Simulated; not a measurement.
# MgO: a line through an energy map

One line of a two-coordinate grid on MgO (P6_3mc, No. 186; 4 atoms in the cell): equal normal strain along x, y and z is varied, at amplitude of mode 11 (520 cm⁻¹) = −0.025 Å.

Method: DFT PBEsol, scalar-relativistic, plane waves, PAW.

## (1) The structure to begin with

It takes space group P6_3mc (No. 186, hexagonal). The conventional cell has a = 3.303 Å, b = 3.303 Å, c = 5.019 Å, α = 90.00°, β = 90.00°, γ = 120.00°. Mg (site symmetry 3m) has 4 O at 1.98 to 1.99 Å as nearest neighbours. O (site symmetry 3m) has 4 Mg at 1.98 to 1.99 Å as nearest neighbours.

Structure file:

```xyz
4
Lattice="3.3035 0.0000 0.0000 -1.6517 2.8609 0.0000 0.0000 0.0000 5.0194" Properties=species:S:1:pos:R:3 pbc="T T T"
Mg    0.0000    1.9073    0.0184
Mg    1.6517    0.9536    2.5281
O     0.0000    1.9073    2.0125
O     1.6517    0.9536    4.5222
```

It goes back to an entry of the Materials Project, which need not be the stable form.

This cell was relaxed beforehand with the same method: volume 11.86 Å³/atom, gap on the mesh 3.36 eV.

## (2) Plan of the line

The energy is mapped over a normal mode and a strain (zone-centre modes of the cell shown) (x along [1 0 0], y along [1 2 0], z along [0 0 1] of the conventional cell).

The axes are (1) amplitude of mode 11 (520 cm⁻¹), largest displacement in the unstrained cell: 7 values from −0.075 Å; (2) equal normal strain along x, y and z: 7 values from −2.50 %.

Nothing else is relaxed (the pattern is fixed in fractional coordinates). Energies count from the relaxed high-symmetry cell. Points are written as (first, second).

The modes come from a phonon run on the reference cell, made beforehand.

Displacement patterns for an amplitude of 1 (Å):

```csv
atom,x1,y1,z1
Mg1,-0.658,0.000,0.000
Mg2,-0.658,0.000,0.000
O3,1.000,0.000,0.000
O4,1.000,0.000,0.000
```

## (3) Grid point (−0.025 Å, −2.50 %)

Contents of input.yaml:

```yaml
crystal:
  lattice:
    - [3.2208810815, 0.0, 0.0]
    - [-1.6104405408, 2.7893648391, 0.0]
    - [0.0, 0.0, 4.8939034044]
  atoms:
    - { symbol: Mg, position: [0.3383149138, 0.6666666667, 0.0036583441] }
    - { symbol: Mg, position: [0.6716482471, 0.3333333333, 0.5036583441] }
    - { symbol: O, position: [0.3257655283, 0.6666666667, 0.4009416559] }
    - { symbol: O, position: [0.6590988617, 0.3333333333, 0.9009416559] }
basis:
  ecutwfc: 520.0
kpoints:
  mp_grid: { grid: [9, 9, 6] }
hamiltonian:
  xc: pbesol
  pseudopotentials: { kind: paw, paw: { folder: soft_1 } }
scf:
  occupations: { method: gaussian, width: 0.05 }
output:
  forces: true
  stress: true
  eigenvalues: true
  write_density: true
  write_potential: true
  elf: true
  volumetric_format: npy
```

Run with:

```
$ dft run input.yaml --threads 1 --pin off --max-ram 2048MiB --backend cpu --events-out ev --progress --plain --runs-dir out
```

Log:

```text
Warning: <dir> the record states the generating functional pbe (its physics header spells it `PBE`), which answers neither for hamiltonian.xc's functional nor for the pbesol family's — results may be inconsistent (PPs are generated against a specific XC)
Warning: <dir> the record states the generating functional pbe (its physics header spells it `PBE`), which answers neither for hamiltonian.xc's functional nor for the pbesol family's — results may be inconsistent (PPs are generated against a specific XC)
Warning: RAYON_NUM_THREADS=1 ignored (pool sized by the plan → 1); use --threads N
Engine: dft, x86_64-unknown-linux-gnu
Pseudopotentials: kind: paw
Pseudopotential: Mg, paw, valence charge 10, recommended cutoff 420 eV (normal), <dir>
Pseudopotential: O, paw, valence charge 6, recommended cutoff 420 eV (normal), <dir>
Functional definition: PBEsol
  exchange = pbesol_x
  correlation = pbesol_c
Crystal: 4 atoms, lattice volume = 43.968 Å³
Basis set: ecut = 520 eV, 1141 PW (Γ), exchange–correlation on 48×48×80 points (8 copies of the dense FFT grid, shifted against one another)
Bands: 20, of which v1, the nominal top of the filled ones, is band 16 counted from 1 (15 counted from 0)
Symmetry: 2 space group operations
Space group: Cc (ITA 9), of the structure as read, at distance tolerance 3.5e-5 Å
k-points: 140 of 486 (time reversal used)
Non-local potential: Mg, projectors of the file, l = 0: 3, l = 1: 2, l = 2: 1
Non-local potential: O, projectors of the file, l = 0: 2, l = 1: 2, l = 2: 1
PAW form: soft (Blöchl's): semilocal exchange-correlation on the pseudo side does not see the compensation charge
PAW frozen core: Mg, regenerated for the run's functional, and the local potential with it (the file was generated under x = pbe(κ = 0.804, μ = 0.2195149727645171), c = pbe(β = 0.06672455060314922))
PAW frozen core: O, regenerated for the run's functional, and the local potential with it (the file was generated under x = pbe(κ = 0.804, μ = 0.2195149727645171), c = pbe(β = 0.06672455060314922))
PAW one-centre angular grid: Mg, 110 points (default); XC on 64 Gauss nodes
PAW one-centre angular grid: O, 110 points (default); XC on 64 Gauss nodes
Initial density: superposition of atomic densities (chi_scale 0.1, normalization cell, long waves kept (reshape's long-wave potential 0.00 eV rms))
Initial wavefunctions: pseudopotential atomic-orbital guess
Functional: x = pbesol(κ = 0.804, μ = 0.12345679012345678), c = pbesol(β = 0.046)
SCF iter   1: F=—  HF=-4951.513461 eV  |F-HF|=—  |Δ(HF+E_count)|=         —  Δρ=7.05e-2  dr2=1.80e0  ethr=3.10e-3  ⟨swp⟩=6.1  Hψ=14081  notcnv=0
preconditioner: auto → none  [insulator: Δε(μ)=4.033 eV  Ē_g=14.818 eV  σ=0.050 eV  W_gap=1.00  n_scr=10 (ndim 8)  ℏωp=22.4 eV  f_vac=0.000  D(μ)=0.00/eV (n_scr^D=0)  ε∞_Penn≈3.3]
SCF iter   2: F=—  HF=-4951.121170 eV  |F-HF|=—  |Δ(HF+E_count)|=   3.92e-1  Δρ=2.75e-2  dr2=2.88e-1  ethr=3.10e-3  ⟨swp⟩=2.0  Hψ=6438  notcnv=0
SCF iter   3: F=—  HF=-4951.157088 eV  |F-HF|=—  |Δ(HF+E_count)|=   3.59e-2  Δρ=3.94e-3  dr2=6.19e-3  ethr=9.00e-4  ⟨swp⟩=3.0  Hψ=5320  notcnv=0
SCF iter   4: F=—  HF=-4951.160867 eV  |F-HF|=—  |Δ(HF+E_count)|=   3.78e-3  Δρ=6.78e-4  dr2=1.05e-4  ethr=1.93e-5  ⟨swp⟩=2.0  Hψ=4358  notcnv=0
SCF iter   5: F=—  HF=-4951.160848 eV  |F-HF|=—  |Δ(HF+E_count)|=   1.95e-5  Δρ=1.51e-4  dr2=8.25e-6  ethr=3.27e-7  ⟨swp⟩=2.0  Hψ=3940  notcnv=0
SCF iter   6: F=—  HF=-4951.160875 eV  |F-HF|=—  |Δ(HF+E_count)|=   2.75e-5  Δρ=4.09e-5  dr2=5.91e-7  ethr=2.58e-8  ⟨swp⟩=2.0  Hψ=3675  notcnv=0
SCF iter   7: F=-4951.160875 eV  HF=-4951.160875 eV  |F-HF|=4.41e-10  |Δ(HF+E_count)|=   1.59e-7  Δρ=5.79e-6  dr2=1.13e-8  ethr=3.13e-10  ⟨swp⟩=10.0  Hψ=20453  notcnv=0
SCF 1 converged in 7 iterations: F = -4951.160875 eV  dr2 = 1.13e-8
SCF converged after 7 iterations
Free energy (F): -4951.160875 eV
Harris-Foulkes:  -4951.160875 eV  (|F-HF|=4.41e-10)
Internal energy: -4951.160875 eV  (E = F + TS)
E sigma→0 (E₀):  -4951.160875 eV
Fermi energy:    7.428681 eV
--- Per-component energies (eV) ---
  E_band       = -644.809784
  E_kinetic    = 486.188880
  E_local      = -3827.999762  (includes V_loc(G=0)·N_el)
  E_nonlocal   = 496.278150
  E_hartree    = 1311.404297
  E_xc         = -198.392343
  E_vxc        = -255.487955  (∫ρ·V_xc dr)
  E_paw        = -891.731450  (= ΣΔE_a)
  E_vpaw       = -166.598249  (= ΣTr[D̂ρ^β])
  E_aug_tail   = 0.000350  (compensation charges beyond the density's cutoff)
  E_ewald      = -2327.097299
  E_core_change = 0.188300  (= ΣΔE_core)
  E_smearing   = -0.000000  (= −TS)
  E_closure    = -0.000000  (closes the sum)
  Σ components = -4951.160875   (vs F -4951.160875, Δ=0.00e0)
--- Forces (eV/Å), atoms counted from 1 ---
  atom   1  Mg    -0.49610233     0.03603448    -0.04999042
  atom   2  Mg    -0.49610233    -0.03603448    -0.04999042
  atom   3  O      0.49610640     0.03575641     0.04999489
  atom   4  O      0.49610640    -0.03575641     0.04999489
  max |Σ_I F_I| component: 8.93e-6 eV/Å
--- Stress (GPa, compression-positive) ---
       11.516651       0.000000      -1.581633
        0.000000      11.326538      -0.000000
       -1.581627      -0.000000       9.651265
  P = ⅓ Tr σ = 10.8315 GPa (108.315 kbar)
--- Band table (eV; the first three rows and the last of 140) ---
  k-point 0: bands = ["-65.5551", "-65.5486", "-32.5640", "-32.4985", "-32.4983", "-32.4964", "-32.4836", "-32.4835", "-10.8574", "-9.8934", "2.0201", "4.7668", "4.7684", "5.1075", "5.1082", "5.5397", "9.3176", "14.4920", "16.2947", "20.1292"]
  k-point 1: bands = ["-65.5546", "-65.5490", "-32.5596", "-32.5017", "-32.4977", "-32.4971", "-32.4843", "-32.4843", "-10.7971", "-9.9629", "2.1847", "4.7877", "4.7894", "5.0722", "5.0852", "5.1423", "9.7667", "13.9833", "16.8242", "20.1495"]
  k-point 2: bands = ["-65.5534", "-65.5502", "-32.5474", "-32.5138", "-32.4961", "-32.4958", "-32.4859", "-32.4858", "-10.6296", "-10.1487", "2.6591", "4.2720", "4.8445", "4.8460", "5.0244", "5.0266", "10.7512", "13.0008", "17.9003", "20.2912"]
  k-point 139: bands = ["-65.5509", "-65.5484", "-32.5472", "-32.5274", "-32.5164", "-32.5136", "-32.5034", "-32.4957", "-10.1477", "-9.7718", "2.7279", "2.8877", "3.9280", "4.0095", "4.5710", "5.0851", "13.0837", "14.2093", "15.8055", "17.1903"]
```

It took 19 s on 1 thread of Intel Xeon Platinum 8259CL at 2.50GHz (Skylake/Cascade Lake), shared host; peak memory 0.47 GiB.

The maps below are laid out on this run's own conventional cell (a, b, c = 3.221, 5.579, 4.894 Å).

Density in a lattice plane of the grid's cell (edges 5.58 and 4.89 Å, at 0.005 of the third edge), which holds Mg and O.

Values in e/Å³, 10 rows by 12 columns:
```
 0.03  0.04  0.11  0.26  0.39  0.27  0.15  1.25  6.51  1.24  0.08  0.04
 0.03  0.04  0.05  0.07  0.08  0.08  0.12  0.30  0.48  0.30  0.11  0.04
 0.04  0.05  0.07  0.08  0.10  0.10  0.30  1.42  3.17  1.40  0.27  0.07
 0.05  0.06  0.10  0.95  5.14  1.00  0.51  3.44  8.26  3.38  0.44  0.09
 0.04  0.06  0.12  6.83 28.06  6.82  0.38  1.44  3.10  1.41  0.29  0.08
 0.03  0.04  0.08  1.24  6.54  1.26  0.15  0.27  0.39  0.26  0.11  0.04
 0.03  0.04  0.11  0.30  0.50  0.31  0.12  0.08  0.08  0.07  0.05  0.04
 0.04  0.07  0.27  1.40  3.17  1.42  0.30  0.10  0.09  0.08  0.07  0.05
 0.05  0.09  0.44  3.38  8.27  3.44  0.51  1.00  5.12  0.95  0.10  0.06
 0.04  0.08  0.29  1.40  3.09  1.43  0.38  6.85 28.06  6.85  0.12  0.06
```
Columns run along the first of these edges and rows up along the second, over one cell in 12 and 10 even steps from the bottom left corner. Atoms in the plane (fractional): Mg at (0.67, 1.00), Mg at (0.33, 0.50), O at (0.67, 0.60), O at (0.33, 0.10).

ELF in the same plane.

Ten even steps from ' ' (0.02) to '@' (0.83):
```
    ..::++##%%@@@@@@%%++....----::----..        
      ..::==++******++::    ..------..          
          ....::::::..      ............        
                      ..::++**######**++--..    
                      ::**%%@@@@@@@@@@%%**--..  
                      ::##@@@@%%##%%@@@@##==..  
            ..------....##@@@@**--**@@@@%%++::  
          ..----::----..==@@@@##++##@@@@%%++::  
          ..--..  ::--..::%%@@@@@@@@@@@@##==..  
          ..----::----....++%%@@@@@@%%##++::..  
            ..------..    ::++******++==::..    
          ............      ..::::::....        
      ..--++**######**++::..                    
    ..--**%%@@@@@@@@@@%%**::                    
    ..==##@@@@%%##%%@@@@##::                    
    ::++%%@@@@**--**@@@@##....------..          
    ::++%%@@@@##++##@@@@==..----::----..        
    ..==##@@@@@@@@@@@@%%::..--::  ..--..        
```
Columns run along the first of these edges and rows up along the second, over one cell in 24 and 18 even steps from the bottom left corner. Atoms in the plane (fractional): Mg at (0.67, 1.00), Mg at (0.33, 0.50), O at (0.67, 0.60), O at (0.33, 0.10).

Both are smooth fields of the valence electrons: close to the nuclei they are not physical.

The highest ELF values outside the cores: 0.84 in the shell around O, 0.7 Å from O.

On the map this point reads 128 meV.

## (4) Point (−0.025 Å, −1.67 %)

input.yaml: that of step 3 with these lines changed.

```diff
@@ -2,5 +2,5 @@
   lattice:
-    - [3.2208810815, 0.0, 0.0]
-    - [-1.6104405408, 2.7893648391, 0.0]
-    - [0.0, 0.0, 4.8939034044]
+    - [3.248299864, 0.0, 0.0]
+    - [-1.624149932, 2.8131102013, 0.0]
+    - [0.0, 0.0, 4.9355643257]
   atoms:
@@ -23,5 +23 @@
   eigenvalues: true
-  write_density: true
-  write_potential: true
-  elf: true
-  volumetric_format: npy
```

Run with:

```
$ dft run input.yaml --threads 1 --pin off --max-ram 2048MiB --backend cpu --events-out ev --progress --plain --runs-dir out
```

Log (excerpt; [...] marks lines left out):

```text
[...]
SCF converged after 8 iterations
Free energy (F): -4951.223249 eV
[...]
E sigma→0 (E₀):  -4951.223249 eV
Fermi energy:    7.104718 eV
[...]
--- Forces (eV/Å), atoms counted from 1 ---
  atom   1  Mg    -0.46185621     0.03368593    -0.02581186
  atom   2  Mg    -0.46185621    -0.03368593    -0.02581186
  atom   3  O      0.46185480     0.03344707     0.02578956
  atom   4  O      0.46185480    -0.03344707     0.02578956
[...]
--- Stress (GPa, compression-positive) ---
        7.385586       0.000000      -1.387210
        0.000000       7.206214      -0.000000
       -1.387205      -0.000000       6.101679
  P = ⅓ Tr σ = 6.8978 GPa (68.978 kbar)
--- Band table (eV; the first three rows and the last of 140) ---
  k-point 0: bands = ["-65.9093", "-65.9037", "-32.9130", "-32.8537", "-32.8525", "-32.8514", "-32.8382", "-32.8381", "-11.0202", "-10.1051", "1.8489", "4.5290", "4.5306", "4.8670", "4.8677", "5.2880", "8.9215", "14.0501", "15.8368", "19.6918"]
[...]
```

Run time: 16 s. Hardware: 1 thread of Intel Xeon Platinum 8259CL at 2.50GHz (Skylake/Cascade Lake), shared host; peak memory 0.49 GiB.

That is 66 meV from the zero.

## (5) Grid point (−0.025 Å, −0.83 %)

input.yaml: that of step 4 with these lines changed.

```diff
@@ -2,5 +2,5 @@
   lattice:
-    - [3.248299864, 0.0, 0.0]
-    - [-1.624149932, 2.8131102013, 0.0]
-    - [0.0, 0.0, 4.9355643257]
+    - [3.2760489934, 0.0, 0.0]
+    - [-1.6380244967, 2.8371416523, 0.0]
+    - [0.0, 0.0, 4.9777271858]
   atoms:
@@ -23 +23,5 @@
   eigenvalues: true
+  write_density: true
+  write_potential: true
+  elf: true
+  volumetric_format: npy
```

Run with:

```
$ dft run input.yaml --threads 1 --pin off --max-ram 2048MiB --backend cpu --events-out ev --progress --plain --runs-dir out
```

Log:

```text
Warning: <dir> the record states the generating functional pbe (its physics header spells it `PBE`), which answers neither for hamiltonian.xc's functional nor for the pbesol family's — results may be inconsistent (PPs are generated against a specific XC)
Warning: <dir> the record states the generating functional pbe (its physics header spells it `PBE`), which answers neither for hamiltonian.xc's functional nor for the pbesol family's — results may be inconsistent (PPs are generated against a specific XC)
Warning: RAYON_NUM_THREADS=1 ignored (pool sized by the plan → 1); use --threads N
[... 7 set-up lines as earlier in the session ...]
Crystal: 4 atoms, lattice volume = 46.266 Å³
Basis set: ecut = 520 eV, 1231 PW (Γ), exchange–correlation on 50×50×80 points (8 copies of the dense FFT grid, shifted against one another)
Bands: 20, of which v1, the nominal top of the filled ones, is band 16 counted from 1 (15 counted from 0)
[... 1 set-up line as earlier in the session ...]
Space group: Cc (ITA 9), of the structure as read, at distance tolerance 3.6e-5 Å
k-points: 140 of 486 (time reversal used)
[... 10 set-up lines as earlier in the session ...]
SCF iter   1: F=—  HF=-4951.582807 eV  |F-HF|=—  |Δ(HF+E_count)|=         —  Δρ=6.82e-2  dr2=1.70e0  ethr=3.10e-3  ⟨swp⟩=6.1  Hψ=13613  notcnv=0
preconditioner: auto → Resta (q_TF=auto, 2.566 Å⁻¹)  ε∞=3.3  [insulator: Δε(μ)=3.665 eV  Ē_g=14.371 eV  σ=0.050 eV  W_gap=1.00  n_scr=22 (ndim 8)  ℏωp=21.8 eV  f_vac=0.000  D(μ)=0.00/eV (n_scr^D=0)  ε∞_Penn≈3.3]
SCF iter   2: F=—  HF=-4951.297817 eV  |F-HF|=—  |Δ(HF+E_count)|=   2.85e-1  Δρ=3.61e-2  dr2=5.20e-1  ethr=3.10e-3  ⟨swp⟩=3.0  Hψ=6006  notcnv=0
SCF iter   3: F=—  HF=-4951.262258 eV  |F-HF|=—  |Δ(HF+E_count)|=   3.56e-2  Δρ=8.45e-3  dr2=4.44e-2  ethr=1.62e-3  ⟨swp⟩=3.0  Hψ=5309  notcnv=0
SCF iter   4: F=—  HF=-4951.260532 eV  |F-HF|=—  |Δ(HF+E_count)|=   1.73e-3  Δρ=4.89e-3  dr2=7.38e-3  ethr=1.39e-4  ⟨swp⟩=2.0  Hψ=4458  notcnv=0
SCF iter   5: F=—  HF=-4951.259610 eV  |F-HF|=—  |Δ(HF+E_count)|=   9.22e-4  Δρ=1.11e-3  dr2=3.67e-4  ethr=2.31e-5  ⟨swp⟩=2.0  Hψ=4343  notcnv=0
SCF iter   6: F=—  HF=-4951.260106 eV  |F-HF|=—  |Δ(HF+E_count)|=   4.96e-4  Δρ=1.15e-4  dr2=4.76e-6  ethr=1.15e-6  ⟨swp⟩=2.0  Hψ=3606  notcnv=0
SCF iter   7: F=—  HF=-4951.260142 eV  |F-HF|=—  |Δ(HF+E_count)|=   3.62e-5  Δρ=1.99e-5  dr2=1.82e-7  ethr=1.49e-8  ⟨swp⟩=2.5  Hψ=4516  notcnv=0
SCF iter   8: F=-4951.260142 eV  HF=-4951.260142 eV  |F-HF|=1.07e-9  |Δ(HF+E_count)|=   8.90e-8  Δρ=3.81e-6  dr2=5.59e-9  ethr=3.13e-10  ⟨swp⟩=10.2  Hψ=20559  notcnv=0
SCF 1 converged in 8 iterations: F = -4951.260142 eV  dr2 = 5.59e-9
SCF converged after 8 iterations
Free energy (F): -4951.260142 eV
Harris-Foulkes:  -4951.260142 eV  (|F-HF|=1.07e-9)
Internal energy: -4951.260142 eV  (E = F + TS)
E sigma→0 (E₀):  -4951.260142 eV
Fermi energy:    6.788070 eV
--- Per-component energies (eV) ---
  E_band       = -662.888027
  E_kinetic    = 483.448336
  E_local      = -3886.498487  (includes V_loc(G=0)·N_el)
  E_nonlocal   = 496.049333
  E_hartree    = 1332.982220
  E_xc         = -197.477776
  E_vxc        = -254.264276  (∫ρ·V_xc dr)
  E_paw        = -892.042970  (= ΣΔE_a)
  E_vpaw       = -167.588697  (= ΣTr[D̂ρ^β])
  E_aug_tail   = 0.000417  (compensation charges beyond the density's cutoff)
  E_ewald      = -2287.909515
  E_core_change = 0.188300  (= ΣΔE_core)
  E_smearing   = -0.000000  (= −TS)
  E_closure    = -0.000000  (closes the sum)
  Σ components = -4951.260142   (vs F -4951.260142, Δ=0.00e0)
--- Forces (eV/Å), atoms counted from 1 ---
  atom   1  Mg    -0.42921144     0.03143562    -0.00310040
  atom   2  Mg    -0.42921144    -0.03143562    -0.00310040
  atom   3  O      0.42920979     0.03123584     0.00307655
  atom   4  O      0.42920979    -0.03123584     0.00307655
  max |Σ_I F_I| component: 4.77e-5 eV/Å
--- Stress (GPa, compression-positive) ---
        3.625861       0.000000      -1.207169
        0.000000       3.456750       0.000000
       -1.207164       0.000000       2.870641
  P = ⅓ Tr σ = 3.3178 GPa (33.178 kbar)
--- Band table (eV; the first three rows and the last of 140) ---
  k-point 0: bands = ["-66.2601", "-66.2551", "-33.2589", "-33.2057", "-33.2031", "-33.2022", "-33.1891", "-33.1889", "-11.1794", "-10.3115", "1.6825", "4.2971", "4.2986", "4.6320", "4.6329", "5.0421", "8.5341", "13.6155", "15.3874", "19.2601"]
  k-point 1: bands = ["-66.2597", "-66.2554", "-33.2554", "-33.2089", "-33.2026", "-33.2021", "-33.1896", "-33.1895", "-11.1248", "-10.3737", "1.8369", "4.3176", "4.3192", "4.5943", "4.6105", "4.6567", "8.9804", "13.1170", "15.9085", "19.2764"]
  k-point 2: bands = ["-66.2588", "-66.2563", "-33.2456", "-33.2187", "-33.2016", "-33.2013", "-33.1906", "-33.1906", "-10.9734", "-10.5403", "2.2832", "3.8145", "4.3731", "4.3746", "4.5514", "4.5535", "9.9498", "12.1546", "16.9699", "19.4057"]
  k-point 139: bands = ["-66.2569", "-66.2550", "-33.2450", "-33.2262", "-33.2174", "-33.2167", "-33.2066", "-33.1992", "-10.5420", "-10.2046", "2.3480", "2.5069", "3.4915", "3.5673", "4.1124", "4.6024", "12.2917", "13.5203", "14.9887", "16.3087"]
```

Wall time 23 s (1 thread of Intel Xeon Platinum 8259CL at 2.50GHz (Skylake/Cascade Lake), shared host); peak memory 0.48 GiB.

The maps below are laid out on this run's own conventional cell (a, b, c = 3.276, 5.674, 4.978 Å).

Density in a lattice plane of the grid's cell (edges 5.67 and 4.98 Å, at 0.005 of the third edge), which holds Mg and O.

Ten even steps from ' ' (0.03 e/Å³) to '@' (27.99 e/Å³):
```
                            ..==**==..          
                                ..              
                                                
                                                
                                                
                              ......            
                            ..::::::..          
            ..--++--..        ..::..            
            ::##@@##::          ..              
            ..==**==..                          
                ..                              
                                                
                                                
                                                
              ......                            
            ..::::::..                          
              ..::..        ..--++--..          
                ..          ::##@@##::          
```
Columns run along the first of these edges and rows up along the second, over one cell in 24 and 18 even steps from the bottom left corner. Atoms in the plane (fractional): Mg at (0.67, 1.00), Mg at (0.33, 0.50), O at (0.67, 0.60), O at (0.33, 0.10).

ELF in the same plane.

Values, 10 rows by 12 columns:
```
0.03 0.06 0.25 0.51 0.62 0.49 0.07 0.19 0.30 0.20 0.02 0.03
0.02 0.03 0.05 0.07 0.10 0.07 0.14 0.33 0.35 0.34 0.21 0.05
0.03 0.04 0.05 0.03 0.02 0.06 0.58 0.81 0.80 0.81 0.58 0.12
0.04 0.05 0.03 0.18 0.32 0.16 0.56 0.77 0.30 0.76 0.70 0.18
0.04 0.05 0.02 0.32 0.08 0.30 0.21 0.82 0.79 0.82 0.63 0.15
0.03 0.03 0.02 0.19 0.30 0.18 0.07 0.49 0.62 0.51 0.25 0.06
0.02 0.05 0.20 0.33 0.34 0.33 0.15 0.07 0.10 0.07 0.05 0.03
0.03 0.12 0.58 0.80 0.79 0.81 0.58 0.06 0.02 0.03 0.05 0.04
0.04 0.18 0.70 0.76 0.29 0.77 0.56 0.16 0.33 0.18 0.03 0.05
0.04 0.15 0.63 0.82 0.79 0.82 0.21 0.30 0.08 0.32 0.02 0.05
```
Columns run along the first of these edges and rows up along the second, over one cell in 12 and 10 even steps from the bottom left corner. Atoms in the plane (fractional): Mg at (0.67, 1.00), Mg at (0.33, 0.50), O at (0.67, 0.60), O at (0.33, 0.10).

Both are smooth fields of the valence electrons: close to the nuclei they are not physical.

Maxima of ELF outside the ion cores: 0.84 in the shell around O, 0.7 Å from O.

That is 29 meV from the zero.

(Part 1 of 2 ends here.)
